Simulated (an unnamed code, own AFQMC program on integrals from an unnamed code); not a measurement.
# GeNH₃ (triplet): quantum Monte Carlo beside coupled cluster at distance Ge1–N2 = 3.447 Å, cc-pVDZ, part 2 of 2

unnamed code, Gaussian basis, and an in-house AFQMC program on its integrals; all values are calculated; cc-pVDZ, frozen cores.

**10. Phaseless AFQMC, single-determinant trial on UHF**

It reads the integrals that the CCSD(T) run on this determinant wrote.

Launch:

```console
$ afqmc ham --method phaseless --trial hf --walkers 120 --populations 1 --least-time 40 --time-step 0.005 --steps-per-block 20 --equilibration-blocks 160 --max-blocks 600 --target-error 0.00252 --factor-cut 1e-05 --start spin_pure --seed 2067 --taylor-order 6
```

The log of the run:

```text
orbitals 41  electrons 7 5  factors 307 of 591
reference energy -2131.42552844 Eh
CCSD correlation -0.20505486 Eh in 16 cycles, weight of the determinant in the CISD state 0.9014
energy of the start -2131.429481 Eh
 block  time / (1/Eh)  mean weight  energy / Eh
     1     0.100  1.0012  -2131.471634
     2     0.200  1.0005  -2131.507212
     3     0.300  1.0019  -2131.540475
     4     0.400  1.0017  -2131.564623
     5     0.500  1.0003  -2131.580146
     6     0.600  0.9998  -2131.594135
     7     0.700  1.0029  -2131.610443
     8     0.800  1.0012  -2131.615902
     9     0.900  1.0017  -2131.627715
    10     1.000  1.0002  -2131.615524
    15     1.500  1.0005  -2131.619562
    29     2.900  1.0000  -2131.637053
    43     4.300  0.9995  -2131.634521
    57     5.700  1.0007  -2131.646402
    71     7.100  1.0006  -2131.631325
    85     8.500  0.9999  -2131.629896
    99     9.900  1.0008  -2131.644285
   113    11.300  1.0015  -2131.656194
   127    12.700  0.9997  -2131.629872
   141    14.100  1.0011  -2131.636242
   155    15.500  0.9997  -2131.627588
   169    16.900  0.9997  -2131.620937
   183    18.300  0.9990  -2131.619871
   197    19.700  1.0009  -2131.655687
   211    21.100  1.0006  -2131.624965
   225    22.500  0.9979  -2131.626347
   239    23.900  1.0027  -2131.639833
   253    25.300  1.0005  -2131.645610
   267    26.700  0.9991  -2131.645291
   281    28.100  1.0000  -2131.643687
   295    29.500  0.9997  -2131.644017
   309    30.900  1.0006  -2131.623015
   323    32.300  1.0005  -2131.641214
   337    33.700  0.9990  -2131.652141
   351    35.100  1.0011  -2131.636248
   365    36.500  1.0015  -2131.631423
   379    37.900  0.9989  -2131.641721
   393    39.300  1.0032  -2131.632484
   407    40.700  1.0014  -2131.639996
   421    42.100  1.0003  -2131.626303
   435    43.500  1.0009  -2131.653944
   449    44.900  0.9996  -2131.635601
   463    46.300  1.0002  -2131.638210
   477    47.700  1.0021  -2131.664929
   491    49.100  1.0011  -2131.624157
   505    50.500  0.9998  -2131.639331
   519    51.900  1.0009  -2131.627163
   533    53.300  1.0010  -2131.662812
   547    54.700  1.0009  -2131.673682
blocks merged  error / Eh  count
     1  0.000591  400
     2  0.000779  200
     4  0.001017  100
     8  0.001291  50
    16  0.001445  25
    32  0.001947  12
energy -2131.636850 +/- 0.001445 Eh
```

Energy -58004.7937 ± 0.0393 eV. Caveats: constraint bias not in the error. The error still grows with block length (0.0351 to 0.0530 eV), so the bar may be too small.

**11. CCSD(T) on ROHF**

Contents of in.yaml:

```yaml
crystal:
  periodic: [false, false, false]
  atoms:
    - {symbol: Ge, position_ang: [-0.522183, -0.003971, 0.001634]}
    - {symbol: N, position_ang: [2.924701, 0.022240, -0.009150]}
    - {symbol: H, position_ang: [-1.014470, 1.451657, 0.004689]}
    - {symbol: H, position_ang: [-0.993869, -0.738585, 1.266174]}
    - {symbol: H, position_ang: [-1.001797, -0.735961, -1.261446]}
basis:
  gaussian: {orbitals: cc-pVDZ}
magnetization: {spin_polarized: false, initial_magnetization: 2}
correlation: {method: ccsd_t, electrons: outside_noble_gas, hamiltonian_folder: ham}
```

Launch:

```console
$ dft run in.yaml --threads 1 --pin off --events-out ev --progress --plain --max-ram 1382MiB
```

The log of the run:

```text
Functional definition: HF
  name "HF"
  cite "Fock, Z. Phys. 61, 126 (1930) doi:10.1007/BF01340294"
  parent pbe
  exchange = exact_x
  correlation = 0
591 factors; integrals over basis functions are off by at most 1.0e-3 eV
mean field evaluation 1: about -57993.6380 eV, gradient 1.7e1 eV
mean field evaluation 2: about -57993.6474 eV, gradient 1.7e1 eV
mean field evaluation 4: about -57993.6816 eV, gradient 1.1e1 eV
mean field evaluation 8: about -57995.0143 eV, gradient 6.7e-1 eV
mean field evaluation 16: about -57995.0229 eV, gradient 4.1e-3 eV
mean field evaluation 32: about -57995.0368 eV, gradient 3.9e-1 eV
mean field evaluation 64: about -57995.4145 eV, gradient 2.5e-5 eV
mean field evaluation 96: about -57992.7791 eV, gradient 1.8e1 eV
mean field evaluation 128: about -57995.1925 eV, gradient 3.1e-1 eV
mean field evaluation 160: about -57994.8931 eV, gradient 4.4e0 eV
mean field evaluation 192: about -57995.0229 eV, gradient 2.9e-3 eV
mean field evaluation 224: about -57995.1890 eV, gradient 4.7e-1 eV
mean field evaluation 256: about -57994.2916 eV, gradient 8.0e0 eV
mean field evaluation 288: about -57988.7258 eV, gradient 2.1e-2 eV
mean field evaluation 320: about -57994.9677 eV, gradient 2.0e0 eV
mean field evaluation 352: about -57995.1937 eV, gradient 2.7e-3 eV
mean field evaluation 384: about -57994.9547 eV, gradient 1.0e0 eV
mean field evaluation 416: about -57994.9725 eV, gradient 1.5e-1 eV
mean field evaluation 448: about -57994.9852 eV, gradient 1.8e0 eV
mean field evaluation 480: about -57995.1937 eV, gradient 2.4e-3 eV
mean field evaluation 512: about -57994.9729 eV, gradient 4.5e-3 eV
mean field evaluation 544: about -57995.1937 eV, gradient 6.6e-3 eV
mean field evaluation 576: about -57995.1937 eV, gradient 1.4e-2 eV
mean field evaluation 608: about -57991.5946 eV, gradient 3.5e-1 eV
mean field -57995.41450897 eV, -2131.2921725008 hartree, gradient 5.9e-6 eV, S^2 2.000000; 12 other end points of the search recorded, 0 dependent functions left out
mean field evaluation 640: about -57999.0433 eV, gradient 3.3e-4 eV
mean field evaluation 672: about -57994.3252 eV, gradient 1.3e1 eV
mean field evaluation 704: about -57997.1147 eV, gradient 3.6e0 eV
mean field evaluation 736: about -57997.4026 eV, gradient 5.2e-1 eV
mean field evaluation 768: about -57997.3941 eV, gradient 1.6e0 eV
mean field evaluation 800: about -57998.9150 eV, gradient 2.1e-3 eV
determinant -57995.41450897 eV, -2131.2921725008 hartree, with singles and doubles -58003.65337051 eV, -2131.5949450779 hartree
determinant -57995.19369706 eV, -2131.2840578129 hartree, with singles and doubles -58001.52114489 eV, -2131.5165872317 hartree
determinant -57995.02285269 eV, -2131.2777793980 hartree, with singles and doubles -58001.36759418 eV, -2131.5109443470 hartree
determinant -57994.97288078 eV, -2131.2759429641 hartree, with singles and doubles -58001.31500583 eV, -2131.5090117610 hartree
determinant -57995.41450897 eV, -2131.2921725008 hartree, with singles and doubles -58004.50940035 eV, -2131.6264035943 hartree
determinant -57994.88944992 eV, -2131.2728769365 hartree, with singles and doubles -58003.59782626 eV, -2131.5929038643 hartree
determinant -57994.88944992 eV, -2131.2728769365 hartree, with singles and doubles -58004.51470311 eV, -2131.6265984672 hartree
unrestricted determinant -57999.04330893 eV, -2131.4255284396 hartree, S^2 2.9723
15 core orbitals not correlated: weight in the atoms' cores, before any rotation towards them, 1.000 or more for the frozen orbitals, at most 0.000 for the correlated occupied ones
reference -57995.41450897 eV, -2131.2921725008 hartree; 7, 5 occupied and 34, 36 virtual orbitals, 591 factors
second order -6.38979443 eV of doubles, -0.14125356 eV of singles
cycle   1  -6.95527844 eV  change    -1.5e0 eV  update   1.4e-1
cycle   2  -7.53898842 eV  change   -5.8e-1 eV  update   1.0e-1
cycle   3  -7.85980560 eV  change   -3.2e-1 eV  update   8.5e-2
cycle   4  -8.07625722 eV  change   -2.2e-1 eV  update   7.4e-2
cycle   5  -8.23886105 eV  change   -1.6e-1 eV  update   6.6e-2
cycle   6  -8.36785026 eV  change   -1.3e-1 eV  update   6.0e-2
cycle   7  -8.47303161 eV  change   -1.1e-1 eV  update   5.5e-2
cycle   8  -8.56009615 eV  change   -8.7e-2 eV  update   5.1e-2
cycle   9  -8.63280321 eV  change   -7.3e-2 eV  update   4.7e-2
cycle  10  -9.20713522 eV  change   -5.7e-1 eV  update   4.3e-2
cycle  11  -8.64144203 eV  change    5.7e-1 eV  update   2.8e-2
cycle  12  -8.59968956 eV  change    4.2e-2 eV  update   4.0e-2
cycle  13  -8.66114584 eV  change   -6.1e-2 eV  update   4.3e-2
cycle  14  -8.64192043 eV  change    1.9e-2 eV  update   3.8e-2
cycle  15  -8.56465470 eV  change    7.7e-2 eV  update   4.0e-2
cycle  16  -8.57518795 eV  change   -1.1e-2 eV  update   4.6e-2
cycle  17  -8.81725141 eV  change   -2.4e-1 eV  update   4.5e-2
cycle  18  -9.20214774 eV  change   -3.8e-1 eV  update   2.6e-2
cycle  19  -9.00128452 eV  change    2.0e-1 eV  update   1.2e-2
cycle  20  -9.09384830 eV  change   -9.3e-2 eV  update   9.2e-3
cycle  21  -9.10470931 eV  change   -1.1e-2 eV  update   2.3e-4
cycle  22  -9.09025109 eV  change    1.4e-2 eV  update   1.0e-3
cycle  23  -9.09717285 eV  change   -6.9e-3 eV  update   4.7e-4
cycle  24  -9.09376774 eV  change    3.4e-3 eV  update   2.3e-4
cycle  25  -9.09486187 eV  change   -1.1e-3 eV  update   1.2e-4
cycle  26  -9.09487136 eV  change   -9.5e-6 eV  update   3.4e-6
cycle  27  -9.09488890 eV  change   -1.8e-5 eV  update   2.0e-6
cycle  28  -9.09488975 eV  change   -8.5e-7 eV  update   2.6e-7
perturbative correction -0.20489904 eV, -0.0075299008 hartree
WARN: these amplitudes may be one of several solutions (largest doubles amplitude 0.14, level shift 4.38 eV)
Total energy: -58004.71429775 eV, -2131.6339334350 hartree
```

Wall time 19 s (1 thread of Arm Neoverse V2, shared host).

From the report: correlation -9.2998 eV; T1 0.204; largest double amplitude 0.14. The report flags that the cluster equations may have other roots.

This run also writes the integrals to the folder ham.

**12. Phaseless AFQMC, CISD trial on ROHF**

It reads the integrals that the CCSD(T) run on this determinant wrote.

Launch:

```console
$ afqmc ham --method phaseless --trial cisd --walkers 60 --populations 1 --least-time 40 --time-step 0.005 --steps-per-block 50 --equilibration-blocks 40 --max-blocks 300 --target-error 0.00084 --factor-cut 1e-05 --start spin_pure --seed 2580 --release-times 0.24,0.51,0.99,1.62,2.4 --release-step 0.03 --release-every 4 --taylor-order 6
```

The log of the run:

```text
orbitals 41  electrons 7 5  factors 307 of 591
reference energy -2131.29217250 Eh
CCSD correlation -0.33423097 Eh in 20 cycles, weight of the determinant in the CISD state 0.3960
energy of the start -2131.626402 Eh
 block  time / (1/Eh)  mean weight  energy / Eh
     1     0.250  1.0011  -2131.616361
     2     0.500  0.9975  -2131.617572
     3     0.750  1.0006  -2131.617768
     4     1.000  0.9998  -2131.618936
     5     1.250  1.0014  -2131.620039
     6     1.500  0.9984  -2131.621932
     7     1.750  1.0000  -2131.624102
     8     2.000  1.0015  -2131.621121
     9     2.250  0.9993  -2131.626003
    10     2.500  0.9968  -2131.626155
    17     4.250  0.9972  -2131.624205
    25     6.250  1.0012  -2131.633676
    33     8.250  0.9989  -2131.632081
    41    10.250  1.0019  -2131.631187
    49    12.250  0.9995  -2131.626925
    57    14.250  0.9992  -2131.632364
    65    16.250  1.0009  -2131.630609
    73    18.250  1.0013  -2131.634131
    81    20.250  1.0001  -2131.637007
    89    22.250  1.0015  -2131.643652
    97    24.250  1.0019  -2131.638143
   105    26.250  0.9987  -2131.646236
   113    28.250  1.0011  -2131.631146
   121    30.250  0.9996  -2131.619207
   129    32.250  0.9985  -2131.637691
   137    34.250  1.0037  -2131.634512
   145    36.250  1.0023  -2131.635438
   153    38.250  0.9996  -2131.640404
   161    40.250  0.9999  -2131.627003
   169    42.250  1.0020  -2131.645338
   177    44.250  0.9987  -2131.636888
   185    46.250  0.9994  -2131.630163
   193    48.250  1.0012  -2131.629394
   201    50.250  0.9998  -2131.628046
   209    52.250  0.9981  -2131.638610
   217    54.250  0.9993  -2131.636671
   225    56.250  1.0024  -2131.637691
   233    58.250  0.9975  -2131.621882
   241    60.250  1.0003  -2131.611212
   249    62.250  1.0027  -2131.636488
   257    64.250  0.9975  -2131.618685
   265    66.250  0.9993  -2131.621213
   273    68.250  0.9991  -2131.622756
   281    70.250  0.9975  -2131.622738
   289    72.250  1.0010  -2131.644704
   297    74.250  0.9987  -2131.640062
   305    76.250  0.9986  -2131.631487
   313    78.250  1.0003  -2131.640595
   321    80.250  1.0004  -2131.646445
   329    82.250  0.9981  -2131.631152
   337    84.250  0.9989  -2131.621329
blocks merged  error / Eh  count
     1  0.000573  300
     2  0.000703  150
     4  0.000824  75
     8  0.000969  37
    16  0.001141  18
    32  0.001292  9
released: time / (1/Eh)  energy / Eh  error  mean overlap
  0.24  -2131.632609  0.001151  0.9980
  0.51  -2131.632907  0.001170  1.0084
  0.99  -2131.633567  0.001259  1.0008
  1.62  -2131.632599  0.001365  1.0117
  2.40  -2131.633246  0.001571  1.0066
energy -2131.631121 +/- 0.001141 Eh
```

Energy -58004.6378 ± 0.0310 eV. Caveats: constraint bias not in the error; other roots.

**13. Phaseless AFQMC, single-determinant trial on ROHF**

It reads the integrals that the CCSD(T) run on this determinant wrote.

Launch:

```console
$ afqmc ham --method phaseless --trial hf --walkers 120 --populations 1 --least-time 40 --time-step 0.005 --steps-per-block 20 --equilibration-blocks 160 --max-blocks 600 --target-error 0.00252 --factor-cut 1e-05 --start spin_pure --seed 2067 --taylor-order 6
```

The log of the run:

```text
orbitals 41  electrons 7 5  factors 307 of 591
reference energy -2131.29217250 Eh
CCSD correlation -0.33423097 Eh in 20 cycles, weight of the determinant in the CISD state 0.3960
energy of the start -2131.292179 Eh
 block  time / (1/Eh)  mean weight  energy / Eh
     1     0.100  1.0014  -2131.341457
     2     0.200  1.0008  -2131.383870
     3     0.300  1.0022  -2131.425739
     4     0.400  1.0021  -2131.452407
     5     0.500  1.0005  -2131.468711
     6     0.600  1.0002  -2131.490656
     7     0.700  1.0034  -2131.516185
     8     0.800  1.0015  -2131.526726
     9     0.900  1.0013  -2131.541905
    10     1.000  1.0004  -2131.523460
    20     2.000  1.0009  -2131.586386
    39     3.900  0.9996  -2131.545827
    58     5.800  0.9989  -2131.566751
    77     7.700  1.0003  -2131.571969
    96     9.600  0.9999  -2131.618037
   115    11.500  1.0009  -2131.637891
   134    13.400  0.9978  -2131.656209
   153    15.300  0.9993  -2131.591895
   172    17.200  1.0023  -2131.623218
   191    19.100  0.9995  -2131.584539
   210    21.000  0.9993  -2131.560086
   229    22.900  0.9992  -2131.576088
   248    24.800  1.0005  -2131.576598
   267    26.700  0.9994  -2131.598571
   286    28.600  1.0014  -2131.575805
   305    30.500  0.9999  -2131.621797
   324    32.400  0.9982  -2131.529112
   343    34.300  1.0003  -2131.585350
   362    36.200  0.9977  -2131.574348
   381    38.100  0.9986  -2131.601167
   400    40.000  1.0022  -2131.578678
   419    41.900  0.9981  -2131.604606
   438    43.800  0.9995  -2131.581778
   457    45.700  1.0000  -2131.616707
   476    47.600  1.0011  -2131.584471
   495    49.500  1.0006  -2131.531618
   514    51.400  1.0004  -2131.566132
   533    53.300  1.0001  -2131.559833
   552    55.200  1.0016  -2131.591113
   571    57.100  0.9988  -2131.565505
   590    59.000  0.9997  -2131.586307
   609    60.900  0.9985  -2131.550388
   628    62.800  1.0003  -2131.557222
   647    64.700  0.9993  -2131.559372
   666    66.600  1.0004  -2131.549440
   685    68.500  0.9991  -2131.603988
   704    70.400  1.0011  -2131.581154
   723    72.300  1.0006  -2131.569295
   742    74.200  1.0009  -2131.596780
blocks merged  error / Eh  count
     1  0.001122  600
     2  0.001494  300
     4  0.001979  150
     8  0.002567  75
    16  0.002849  37
    32  0.003000  18
    64  0.003145  9
energy -2131.581151 +/- 0.003000 Eh
```

Energy -58003.2780 ± 0.0816 eV. Caveats: constraint bias not in the error; other roots.

**14. AFQMC on the ladder**

On the UHF determinant, counted from CCSD(T) (a yardstick, not exact):

| level | energy (eV) | from CCSD(T) (kJ/mol) | statistical error (kJ/mol) |
| --- | --- | --- | --- |
| HF | -57999.0433 | +546.1 |  |
| MP2 | -58003.4821 | +117.9 |  |
| CCSD | -58004.6231 | +7.8 |  |
| CCSD(T) | -58004.7037 | 0.0 |  |
| Phaseless AFQMC, CISD trial, step 0.005, 60 walkers | -58004.7726 | -6.7 | 0.8 |
| Phaseless AFQMC, single-determinant trial, step 0.005, 120 walkers | -58004.7937 | -8.7 | 3.8 |

On the ROHF determinant, counted from CCSD(T) (a yardstick, not exact):

| level | energy (eV) | from CCSD(T) (kJ/mol) | statistical error (kJ/mol) |
| --- | --- | --- | --- |
| HF | -57995.4145 | +897.3 |  |
| MP2 | -58001.9456 | +267.1 |  |
| CCSD | -58004.5094 | +19.8 |  |
| CCSD(T) | -58004.7143 | 0.0 |  |
| Phaseless AFQMC, CISD trial, step 0.005, 60 walkers | -58004.6378 | +7.4 | 3.0 |
| Phaseless AFQMC, single-determinant trial, step 0.005, 120 walkers | -58003.2780 | +138.6 | 7.9 |

The functionals' totals stand on their own zeros and serve differences with other points: PBE -58039.532 eV; r2SCAN -58049.348 eV; PBE0 -58041.447 eV; B3LYP -58051.681 eV; wB97M-V -58046.355 eV; B2PLYP -58037.517 eV.

**15. Results**

What follows sums up all 2 parts.

```
                                                      quantity                value
               Phaseless AFQMC, CISD trial on UHF from CCSD(T)    -6.7 ± 0.8 kJ/mol
 Phaseless AFQMC, single-determinant trial on UHF from CCSD(T)    -8.7 ± 3.8 kJ/mol
              Phaseless AFQMC, CISD trial on ROHF from CCSD(T)    +7.4 ± 3.0 kJ/mol
Phaseless AFQMC, single-determinant trial on ROHF from CCSD(T)  +138.6 ± 7.9 kJ/mol
```

What this shows: On UHF the phaseless walk with the CISD trial lies -6.7 kJ/mol from CCSD(T), 9 times its error bar. On ROHF the phaseless walk with the CISD trial lies +7.4 kJ/mol from CCSD(T), within three error bars. A single-determinant trial moves the result by +131.2 kJ/mol. Error bars are statistical and leave out the constraint, the time step and what remains of the start.
